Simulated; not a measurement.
**C4H9BF2: one molecule under many settings**

How do the results and run time of C4H9BF2 respond when the settings are drawn wide?

Program: an electronic-structure code, Gaussian basis. Level of theory: the settings change from run to run. These are calculated values, not measurements.

### Step 1. The relaxed structure

The geometry comes from an earlier relaxation with PBE0-D4 in a triple-zeta def2 set; it is a stationary point, not always the lowest conformer.

16 atoms, charge 0, spin multiplicity 1.

Atoms are counted from 1 here; the program's logs count them from 0.

Bond lengths: C1–C2 1.529 Å, C1–H8 1.095 Å, C1–H9 1.092 Å, C1–H10 1.093 Å, C2–C3 1.527 Å, C2–C4 1.540 Å, C2–B5 1.571 Å, C3–H11 1.092 Å, C3–H12 1.095 Å, C3–H13 1.093 Å, C4–H14 1.094 Å, C4–H15 1.095 Å, C4–H16 1.093 Å, B5–F6 1.324 Å, B5–F7 1.324 Å. Angles: C2–C1–H8 110.0°, C2–C1–H9 111.7°, C2–C1–H10 111.7°, H8–C1–H9 108.0°, H8–C1–H10 107.6°, H9–C1–H10 107.8°, C1–C2–C3 110.3°, C1–C2–C4 109.1°, C1–C2–B5 110.9°, C3–C2–C4 109.3°, C3–C2–B5 111.5°, C4–C2–B5 105.8°, C2–C3–H11 111.7°, C2–C3–H12 110.1°, C2–C3–H13 111.6°, H11–C3–H12 107.9°, H11–C3–H13 107.7°, H12–C3–H13 107.6° and more.

Geometry (Å):

```xyz
16
charge 0, multiplicity 1
C     0.2843    0.7746    1.2766
C     0.0318    0.0581   -0.0504
C     1.1311   -0.9687   -0.3151
C    -1.3288   -0.6598    0.0170
B    -0.0875    1.0892   -1.2295
F    -0.6502    2.2766   -1.0658
F     0.3150    0.8132   -2.4598
H     0.2927    0.0506    2.0978
H    -0.4897    1.5151    1.4887
H     1.2493    1.2887    1.2802
H     0.9701   -1.4984   -1.2565
H     1.1548   -1.7107    0.4893
H     2.1176   -0.4999   -0.3623
H    -1.5518   -1.1974   -0.9088
H    -1.3149   -1.3927    0.8303
H    -2.1467    0.0386    0.2127
```

### Step 2. SPW92/STO-3G

Set apart from the defaults: charge -1, multiplicity 2, coordinates scaled by 1.05, finite nuclei.

in.yaml

```yaml
crystal:
  periodic: [false, false, false]
  atoms:
    - {symbol: C, position_ang: [0.298565, 0.813289, 1.340472]}
    - {symbol: C, position_ang: [0.033346, 0.061041, -0.052971]}
    - {symbol: C, position_ang: [1.187696, -1.017113, -0.330868]}
    - {symbol: C, position_ang: [-1.395269, -0.692791, 0.017821]}
    - {symbol: B, position_ang: [-0.091849, 1.143710, -1.290958]}
    - {symbol: F, position_ang: [-0.682725, 2.390457, -1.119101]}
    - {symbol: F, position_ang: [0.330718, 0.853880, -2.582832]}
    - {symbol: H, position_ang: [0.307290, 0.053164, 2.202672]}
    - {symbol: H, position_ang: [-0.514198, 1.590898, 1.563110]}
    - {symbol: H, position_ang: [1.311763, 1.353183, 1.344246]}
    - {symbol: H, position_ang: [1.018593, -1.573284, -1.319340]}
    - {symbol: H, position_ang: [1.212565, -1.796285, 0.513732]}
    - {symbol: H, position_ang: [2.223474, -0.524869, -0.380408]}
    - {symbol: H, position_ang: [-1.629385, -1.257318, -0.954225]}
    - {symbol: H, position_ang: [-1.380670, -1.462376, 0.871848]}
    - {symbol: H, position_ang: [-2.254062, 0.040577, 0.223315]}
basis:
  gaussian: {orbitals: STO-3G, nuclear_model: gaussian}
total_charge: -1
magnetization: {spin_polarized: true, initial_magnetization: 1}
hamiltonian: {xc: {name: SPW92}}
output: {forces: true}
```

Run with:

```console
> dft run in.yaml --threads 4 --pin off --events-out ev --progress --plain --max-ram 11315MiB
```

The program printed (excerpt; [...] marks lines left out):

```text
Functional definition: SPW92
  name "SPW92"
  cite "Dirac, Proc. Camb. Phil. Soc. 26, 376 (1930) doi:10.1017/S0305004100016108"
  cite "Slater, Phys. Rev. 81, 385 (1951) doi:10.1103/PhysRev.81.385"
  cite "Perdew & Wang, Phys. Rev. B 45, 13244 (1992) doi:10.1103/PhysRevB.45.13244"
[...]
623 factors; integrals over basis functions are off by at most 8.1e-5 eV
[...]
mean field -10178.49286550 eV, -374.0527135768 hartree, gradient 1.5e-5 eV, S^2 0.751317; 0 other end points of the search recorded, 0 dependent functions left out
[...]
reference -10178.49288890 eV, -374.0527144369 hartree; 29, 28 occupied and 15, 16 virtual orbitals, 623 factors
Total energy: -10178.49288890 eV, -374.0527144369 hartree
Atom 0 at     0.298565     0.813289     1.340472 Å, force    -0.052519    -0.489360     0.574646 eV/Å
Atom 1 at     0.033346     0.061041    -0.052971 Å, force    -0.133749     1.737607    -2.160327 eV/Å
Atom 2 at     1.187696    -1.017113    -0.330868 Å, force    -0.117526    -0.348371     0.430796 eV/Å
Atom 3 at    -1.395269    -0.692791     0.017821 Å, force    -0.028538    -0.962475     1.058366 eV/Å
Atom 4 at    -0.091849     1.143710    -1.290958 Å, force     0.702673    -0.366428     0.713995 eV/Å
Atom 5 at    -0.682725     2.390457    -1.119101 Å, force    -0.185836     0.148589     0.283388 eV/Å
Atom 6 at     0.330718     0.853880    -2.582832 Å, force     0.130274    -0.311373    -0.177791 eV/Å
Atom 7 at     0.307290     0.053164     2.202672 Å, force     0.009633     1.041017    -0.738780 eV/Å
Atom 8 at    -0.514198     1.590898     1.563110 Å, force     1.036702    -1.047455    -0.428819 eV/Å
Atom 9 at     1.311763     1.353183     1.344246 Å, force    -1.354909    -0.781632    -0.113924 eV/Å
Atom 10 at     1.018593    -1.573284    -1.319340 Å, force     0.137730     0.816509     1.284342 eV/Å
Atom 11 at     1.212565    -1.796285     0.513732 Å, force     0.126324     0.764398    -1.069065 eV/Å
Atom 12 at     2.223474    -0.524869    -0.380408 Å, force    -1.445702    -0.571067     0.098174 eV/Å
Atom 13 at    -1.629385    -1.257318    -0.954225 Å, force     0.482000     0.846186     1.277515 eV/Å
Atom 14 at    -1.380670    -1.462376     0.871848 Å, force    -0.611959     0.395926    -0.739260 eV/Å
Atom 15 at    -2.254062     0.040577     0.223315 Å, force     1.305402    -0.872070    -0.293255 eV/Å
Dipole moment:     0.059219    -0.332239     0.379352 e Å
```

It took 0.9 s on 4 threads of Arm Neoverse V1, shared host.

Largest force 2.776 eV/Å, ⟨S²⟩ 0.751.

### Step 3. PBE0/def2-TZVP

This run has multiplicity 3.

in.yaml

```yaml
crystal:
  periodic: [false, false, false]
  atoms:
    - {symbol: C, position_ang: [0.284348, 0.774561, 1.276640]}
    - {symbol: C, position_ang: [0.031758, 0.058134, -0.050448]}
    - {symbol: C, position_ang: [1.131139, -0.968679, -0.315112]}
    - {symbol: C, position_ang: [-1.328828, -0.659801, 0.016973]}
    - {symbol: B, position_ang: [-0.087475, 1.089247, -1.229484]}
    - {symbol: F, position_ang: [-0.650214, 2.276626, -1.065810]}
    - {symbol: F, position_ang: [0.314970, 0.813219, -2.459840]}
    - {symbol: H, position_ang: [0.292657, 0.050633, 2.097783]}
    - {symbol: H, position_ang: [-0.489713, 1.515141, 1.488676]}
    - {symbol: H, position_ang: [1.249298, 1.288746, 1.280235]}
    - {symbol: H, position_ang: [0.970088, -1.498365, -1.256514]}
    - {symbol: H, position_ang: [1.154824, -1.710748, 0.489269]}
    - {symbol: H, position_ang: [2.117594, -0.499875, -0.362293]}
    - {symbol: H, position_ang: [-1.551795, -1.197445, -0.908785]}
    - {symbol: H, position_ang: [-1.314924, -1.392739, 0.830332]}
    - {symbol: H, position_ang: [-2.146726, 0.038644, 0.212681]}
basis:
  gaussian: {orbitals: def2-TZVP}
magnetization: {spin_polarized: true, initial_magnetization: 2}
hamiltonian: {xc: {name: PBE0}}
output: {forces: true}
```

Launched as before.

The program printed (excerpt; [...] marks lines left out):

```text
Functional definition: PBE0
  name "PBE0"
  cite "Adamo & Barone, J. Chem. Phys. 110, 6158 (1999) doi:10.1063/1.478522"
  cite "Perdew, Burke & Ernzerhof, Phys. Rev. Lett. 77, 3865 (1996) doi:10.1103/PhysRevLett.77.3865"
  parent pbe
[...]
1597 factors; their error is unknown
[...]
mean field -10394.72094564 eV, -381.9989489575 hartree, gradient 5.6e-5 eV, S^2 2.004819; 0 other end points of the search recorded, 0 dependent functions left out
[...]
reference -10394.72098535 eV, -381.9989504165 hartree; 29, 27 occupied and 242, 244 virtual orbitals, 1597 factors
Total energy: -10394.72098535 eV, -381.9989504165 hartree
Atom 0 at     0.284348     0.774561     1.276640 Å, force     0.087439     1.055235    -0.721413 eV/Å
Atom 1 at     0.031758     0.058134    -0.050448 Å, force     0.220715    -3.951347     4.340321 eV/Å
[...]
Atom 6 at     0.314970     0.813219    -2.459840 Å, force     0.618639    -1.430723    -1.749463 eV/Å
Atom 7 at     0.292657     0.050633     2.097783 Å, force    -0.068669    -0.311076    -0.048119 eV/Å
Atom 8 at    -0.489713     1.515141     1.488676 Å, force     0.008272    -0.066274    -0.013777 eV/Å
Atom 9 at     1.249298     1.288746     1.280235 Å, force    -0.028604    -0.072920    -0.062459 eV/Å
Atom 10 at     0.970088    -1.498365    -1.256514 Å, force    -0.033697     0.003336     0.060028 eV/Å
Atom 11 at     1.154824    -1.710748     0.489269 Å, force    -0.230320     0.067181     0.204924 eV/Å
Atom 12 at     2.117594    -0.499875    -0.362293 Å, force    -0.062776     0.038907     0.048142 eV/Å
Atom 13 at    -1.551795    -1.197445    -0.908785 Å, force     0.089828     0.028434     0.093897 eV/Å
Atom 14 at    -1.314924    -1.392739     0.830332 Å, force     0.100639    -0.299042     0.404360 eV/Å
Atom 15 at    -2.146726     0.038644     0.212681 Å, force     0.109660    -0.029532     0.026417 eV/Å
Dipole moment:    -0.014680    -0.695438     0.725113 e Å
```

Wall time 11 s (4 threads of Arm Neoverse V1, shared host); peak memory 1.1 GiB.

Largest force 5.874 eV/Å, dipole 4.83 D, ⟨S²⟩ 2.005.

### Step 4. rPW86-PBE/aug-cc-pVDZ

This run has charge -1, multiplicity 2.

Changes to in.yaml since step 3:

```diff
@@ -20,5 +20,5 @@
 basis:
-  gaussian: {orbitals: def2-TZVP}
-magnetization: {spin_polarized: true, initial_magnetization: 2}
-hamiltonian: {xc: {name: PBE0}}
-output: {forces: true}
+  gaussian: {orbitals: aug-cc-pVDZ}
+total_charge: -1
+magnetization: {spin_polarized: true, initial_magnetization: 1}
+hamiltonian: {xc: {name: rPW86-PBE}}
```

The command is unchanged.

The program printed:

```text
Functional definition: rPW86-PBE
  name "rPW86-PBE"
  cite "Murray, Lee & Langreth, J. Chem. Theory Comput. 5, 2754 (2009) doi:10.1021/ct900365q"
  cite "Perdew, Burke & Ernzerhof, Phys. Rev. Lett. 77, 3865 (1996) doi:10.1103/PhysRevLett.77.3865"
  parent pbe
  exchange = rpw86_x
  correlation = pbe_c
2079 factors; their error is unknown
mean field evaluation 1: about -10410.9258 eV, gradient 5.9e1 eV
mean field evaluation 2: about -10245.8656 eV, gradient 1.6e2 eV
mean field evaluation 4: about -10427.1942 eV, gradient 2.0e1 eV
mean field evaluation 8: about -10429.6050 eV, gradient 5.3e-1 eV
mean field evaluation 16: about -10429.5424 eV, gradient 5.8e-3 eV
mean field evaluation 32: about -10429.5424 eV, gradient 2.1e-5 eV
mean field evaluation 64: about -10429.3005 eV, gradient 2.8e-6 eV
mean field -10429.54239395 eV, -383.2786135800 hartree, gradient 2.1e-5 eV, S^2 0.750219; 10 other end points of the search recorded, 0 dependent functions left out
reference -10429.54249410 eV, -383.2786172605 hartree; 29, 28 occupied and 213, 214 virtual orbitals, 2079 factors
Total energy: -10429.54249410 eV, -383.2786172605 hartree
```

Run time: 1.8 min. Hardware: 4 threads of Arm Neoverse V1, shared host; peak memory 1.4 GiB.

⟨S²⟩ 0.750.

### Step 5. r2SCAN/aug-cc-pVDZ

Options: unrestricted orbitals, atoms shaken by 0.08 Å, high accuracy.

in.yaml

```yaml
crystal:
  periodic: [false, false, false]
  atoms:
    - {symbol: C, position_ang: [0.262123, 0.751973, 1.220373]}
    - {symbol: C, position_ang: [0.024695, 0.012236, -0.062896]}
    - {symbol: C, position_ang: [1.233359, -0.865614, -0.386792]}
    - {symbol: C, position_ang: [-1.274383, -0.745826, -0.042612]}
    - {symbol: B, position_ang: [-0.066808, 1.028540, -1.207082]}
    - {symbol: F, position_ang: [-0.625980, 2.299052, -1.124556]}
    - {symbol: F, position_ang: [0.488054, 0.832665, -2.393682]}
    - {symbol: H, position_ang: [0.219247, 0.124698, 1.966682]}
    - {symbol: H, position_ang: [-0.537290, 1.448462, 1.558320]}
    - {symbol: H, position_ang: [1.286912, 1.343184, 1.186564]}
    - {symbol: H, position_ang: [1.015063, -1.564506, -1.367069]}
    - {symbol: H, position_ang: [1.177790, -1.742979, 0.481744]}
    - {symbol: H, position_ang: [2.083896, -0.547773, -0.289426]}
    - {symbol: H, position_ang: [-1.362083, -1.216752, -0.765772]}
    - {symbol: H, position_ang: [-1.363444, -1.443791, 0.967594]}
    - {symbol: H, position_ang: [-1.962828, -0.010187, 0.225726]}
basis:
  gaussian: {orbitals: aug-cc-pVDZ}
magnetization: {spin_polarized: true, initial_magnetization: 0}
hamiltonian: {xc: {name: r2SCAN}}
accuracy: high
```

Launched as before.

The program printed:

```text
Functional definition: r2SCAN
  name "r2SCAN"
  cite "Furness, Kaplan, Ning, Perdew & Sun, J. Phys. Chem. Lett. 11, 8208 (2020) doi:10.1021/acs.jpclett.0c02405"
  cite "Furness, Kaplan, Ning, Perdew & Sun, J. Phys. Chem. Lett. 11, 9248 (2020) doi:10.1021/acs.jpclett.0c03077"
  parent r2scan
  parameter k0 = 0.174
  parameter k1 = 0.065
  parameter a1 = 4.9479
  exchange = r2scan_x(k0 = k0, k1 = k1, a1 = a1)
  correlation = r2scan_c
4722 factors; integrals over basis functions are off by at most 3.5e-9 eV
mean field evaluation 1: about -10379.5138 eV, gradient 6.6e1 eV
mean field evaluation 2: about -10347.0186 eV, gradient 1.0e2 eV
mean field evaluation 4: about -10400.1002 eV, gradient 9.0e0 eV
mean field evaluation 8: about -10400.4141 eV, gradient 6.6e-1 eV
mean field evaluation 16: about -10400.4158 eV, gradient 7.3e-5 eV
mean field -10400.41584262 eV, -382.2082325614 hartree, gradient 5.0e-8 eV, S^2 0.000000; 0 other end points of the search recorded, 0 dependent functions left out
reference -10400.41585746 eV, -382.2082331067 hartree; 28, 28 occupied and 214, 214 virtual orbitals, 4722 factors
Total energy: -10400.41585746 eV, -382.2082331067 hartree
```

It took 38 s on 4 threads of Arm Neoverse V1, shared host; peak memory 2.3 GiB.

⟨S²⟩ 0.000.

### Step 6. revPBE/6-31G*

Set apart from the defaults: a point charge of 1.00 e beside it, D3(BJ) with three-body dispersion.

in.yaml

```yaml
crystal:
  periodic: [false, false, false]
  atoms:
    - {symbol: C, position_ang: [0.284348, 0.774561, 1.276640]}
    - {symbol: C, position_ang: [0.031758, 0.058134, -0.050448]}
    - {symbol: C, position_ang: [1.131139, -0.968679, -0.315112]}
    - {symbol: C, position_ang: [-1.328828, -0.659801, 0.016973]}
    - {symbol: B, position_ang: [-0.087475, 1.089247, -1.229484]}
    - {symbol: F, position_ang: [-0.650214, 2.276626, -1.065810]}
    - {symbol: F, position_ang: [0.314970, 0.813219, -2.459840]}
    - {symbol: H, position_ang: [0.292657, 0.050633, 2.097783]}
    - {symbol: H, position_ang: [-0.489713, 1.515141, 1.488676]}
    - {symbol: H, position_ang: [1.249298, 1.288746, 1.280235]}
    - {symbol: H, position_ang: [0.970088, -1.498365, -1.256514]}
    - {symbol: H, position_ang: [1.154824, -1.710748, 0.489269]}
    - {symbol: H, position_ang: [2.117594, -0.499875, -0.362293]}
    - {symbol: H, position_ang: [-1.551795, -1.197445, -0.908785]}
    - {symbol: H, position_ang: [-1.314924, -1.392739, 0.830332]}
    - {symbol: H, position_ang: [-2.146726, 0.038644, 0.212681]}
basis:
  gaussian: {orbitals: "6-31G*", point_charges: [{charge: 1.00, position_ang: [5.061, 0.560, 0.614]}]}
hamiltonian: {xc: {name: revPBE}, dispersion: d3bjatm}
```

Same command.

The program printed:

```text
Functional definition: revPBE
  name "revPBE"
  cite "Zhang & Yang, Phys. Rev. Lett. 80, 890 (1998) doi:10.1103/PhysRevLett.80.890"
  cite "Perdew, Burke & Ernzerhof, Phys. Rev. Lett. 77, 3865 (1996) doi:10.1103/PhysRevLett.77.3865"
  parameter kappa = 1.245
  parameter beta = 0.06672455060314922
  exchange = pbe_x(kappa = kappa, mu = beta*pi^2/3)
  correlation = pbe_c(beta = beta)
1461 factors; their error is unknown
mean field evaluation 1: about -10393.4708 eV, gradient 7.1e1 eV
mean field evaluation 2: about -10379.0189 eV, gradient 1.0e2 eV
mean field evaluation 4: about -10404.9022 eV, gradient 4.2e0 eV
mean field evaluation 8: about -10404.9400 eV, gradient 1.6e-1 eV
mean field evaluation 16: about -10404.8421 eV, gradient 1.9e-4 eV
mean field -10404.84212548 eV, -382.3708954561 hartree, gradient 3.6e-5 eV, S^2 0.000000; 0 other end points of the search recorded, 0 dependent functions left out
reference -10404.84215608 eV, -382.3708965806 hartree; 28, 28 occupied and 95, 95 virtual orbitals, 1461 factors
Total energy: -10405.74344507 eV, -382.4040183400 hartree
```

Wall time 1.4 s (4 threads of Arm Neoverse V1, shared host).

### Step 7. wPBEh/ANO-RCC-VTZP

This run has coordinates scaled by 1.05.

in.yaml

```yaml
crystal:
  periodic: [false, false, false]
  atoms:
    - {symbol: C, position_ang: [0.298565, 0.813289, 1.340472]}
    - {symbol: C, position_ang: [0.033346, 0.061041, -0.052971]}
    - {symbol: C, position_ang: [1.187696, -1.017113, -0.330868]}
    - {symbol: C, position_ang: [-1.395269, -0.692791, 0.017821]}
    - {symbol: B, position_ang: [-0.091849, 1.143710, -1.290958]}
    - {symbol: F, position_ang: [-0.682725, 2.390457, -1.119101]}
    - {symbol: F, position_ang: [0.330718, 0.853880, -2.582832]}
    - {symbol: H, position_ang: [0.307290, 0.053164, 2.202672]}
    - {symbol: H, position_ang: [-0.514198, 1.590898, 1.563110]}
    - {symbol: H, position_ang: [1.311763, 1.353183, 1.344246]}
    - {symbol: H, position_ang: [1.018593, -1.573284, -1.319340]}
    - {symbol: H, position_ang: [1.212565, -1.796285, 0.513732]}
    - {symbol: H, position_ang: [2.223474, -0.524869, -0.380408]}
    - {symbol: H, position_ang: [-1.629385, -1.257318, -0.954225]}
    - {symbol: H, position_ang: [-1.380670, -1.462376, 0.871848]}
    - {symbol: H, position_ang: [-2.254062, 0.040577, 0.223315]}
basis:
  gaussian: {orbitals: ANO-RCC-VTZP}
hamiltonian: {xc: {name: wPBEh}}
```

Same command.

The program printed (excerpt; [...] marks lines left out):

```text
Functional definition: wPBEh
  name "wPBEh"
  cite "Heyd, Scuseria & Ernzerhof, J. Chem. Phys. 118, 8207 (2003) doi:10.1063/1.1564060"
  cite "Krukau, Vydrov, Izmaylov & Scuseria, J. Chem. Phys. 125, 224106 (2006) doi:10.1063/1.2404663"
  cite "Heyd & Scuseria, J. Chem. Phys. 120, 7274 (2004) doi:10.1063/1.1668634"
  cite "Ernzerhof & Perdew, J. Chem. Phys. 109, 3313 (1998) doi:10.1063/1.476928"
  cite "Perdew, Burke & Ernzerhof, Phys. Rev. Lett. 77, 3865 (1996) doi:10.1103/PhysRevLett.77.3865"
  parent pbe
[...]
2125 factors; their error is unknown
170 factors; integrals over basis functions are off by at most 5.9e-7 eV
[...]
mean field -10408.63501628 eV, -382.5102816222 hartree, gradient 5.6e-5 eV, S^2 0.000000; 0 other end points of the search recorded, 0 dependent functions left out
reference -10408.63508850 eV, -382.5102842761 hartree; 28, 28 occupied and 308, 308 virtual orbitals, 2125 factors
Total energy: -10408.63508850 eV, -382.5102842761 hartree
Relativity: scalar
```

It took 12 s on 4 threads of Arm Neoverse V1, shared host; peak memory 1.3 GiB.

### Step 8. wB97/6-31G

Set apart from the defaults: multiplicity 3, atoms shaken by 0.03 Å, a grid of angular degree 23, relativity set to scalar.

in.yaml

```yaml
crystal:
  periodic: [false, false, false]
  atoms:
    - {symbol: C, position_ang: [0.265163, 0.790244, 1.282497]}
    - {symbol: C, position_ang: [0.012253, 0.005846, -0.071779]}
    - {symbol: C, position_ang: [1.133964, -0.976179, -0.360363]}
    - {symbol: C, position_ang: [-1.320185, -0.722224, 0.047676]}
    - {symbol: B, position_ang: [-0.060852, 1.120127, -1.196628]}
    - {symbol: F, position_ang: [-0.653813, 2.239442, -1.033223]}
    - {symbol: F, position_ang: [0.295790, 0.830654, -2.490422]}
    - {symbol: H, position_ang: [0.314304, 0.070223, 2.130940]}
    - {symbol: H, position_ang: [-0.464919, 1.532700, 1.509267]}
    - {symbol: H, position_ang: [1.267013, 1.302697, 1.193244]}
    - {symbol: H, position_ang: [0.978981, -1.468793, -1.228734]}
    - {symbol: H, position_ang: [1.177279, -1.762824, 0.524857]}
    - {symbol: H, position_ang: [2.147942, -0.436898, -0.311777]}
    - {symbol: H, position_ang: [-1.509457, -1.135519, -0.905245]}
    - {symbol: H, position_ang: [-1.287525, -1.405176, 0.845690]}
    - {symbol: H, position_ang: [-2.147146, 0.011946, 0.203819]}
basis:
  gaussian: {orbitals: 6-31G, final_grid: {core_spheres: 8, valence_spheres: 7, degree: 23}}
magnetization: {spin_polarized: true, initial_magnetization: 2}
hamiltonian: {xc: {name: wB97}, pseudopotentials: {relativity: scalar}}
output: {forces: true}
```

Launched as before.

The program printed (excerpt; [...] marks lines left out):

```text
Functional definition: wB97
  name "wB97"
  cite "Chai & Head-Gordon, J. Chem. Phys. 128, 084106 (2008) doi:10.1063/1.2834918"
  cite "Becke, J. Chem. Phys. 107, 8554 (1997) doi:10.1063/1.475007"
[...]
  # The coefficients of nought are those of the uniform gas.
[...]
      + integral(e_c_pw_opposite_spin*poly(b97_u_opposite, 1, cos1, cos2, cos3, cos4))
1072 factors; integrals over basis functions are off by at most 1.6e-4 eV
475 factors; integrals over basis functions are off by at most 1.4e-5 eV
[...]
mean field -10402.74691607 eV, -382.2938979305 hartree, gradient 5.3e-5 eV, S^2 2.004325; 0 other end points of the search recorded, 0 dependent functions left out
[...]
reference -10402.74691190 eV, -382.2938977772 hartree; 29, 27 occupied and 52, 54 virtual orbitals, 1072 factors
Total energy: -10402.74691190 eV, -382.2938977772 hartree
Relativity: scalar
[...]
Atom 6 at     0.295790     0.830654    -2.490422 Å, force     0.378063    -1.849226    -2.007047 eV/Å
Atom 7 at     0.314304     0.070223     2.130940 Å, force    -0.086544    -0.004153    -0.580434 eV/Å
Atom 8 at    -0.464919     1.532700     1.509267 Å, force    -0.861191     0.621278    -0.044939 eV/Å
Atom 9 at     1.267013     1.302697     1.193244 Å, force    -0.935577    -0.443115     0.229929 eV/Å
Atom 10 at     0.978981    -1.468793    -1.228734 Å, force    -0.248789    -1.803582    -3.207201 eV/Å
Atom 11 at     1.177279    -1.762824     0.524857 Å, force    -0.343634     1.462232    -1.571591 eV/Å
Atom 12 at     2.147942    -0.436898    -0.311777 Å, force    -1.431958    -0.844615    -0.426753 eV/Å
Atom 13 at    -1.509457    -1.135519    -0.905245 Å, force    -0.482283    -1.362210    -1.064259 eV/Å
Atom 14 at    -1.287525    -1.405176     0.845690 Å, force    -0.048269    -1.397563     1.190993 eV/Å
Atom 15 at    -2.147146     0.011946     0.203819 Å, force     0.522403    -0.454392     0.230880 eV/Å
Dipole moment:    -0.005911    -0.736307     0.828705 e Å
```

Run time: 2.5 s. Hardware: 4 threads of Arm Neoverse V1, shared host.

Largest force 7.198 eV/Å, dipole 5.32 D, ⟨S²⟩ 2.004.

(Part 1 of 2 ends here.)
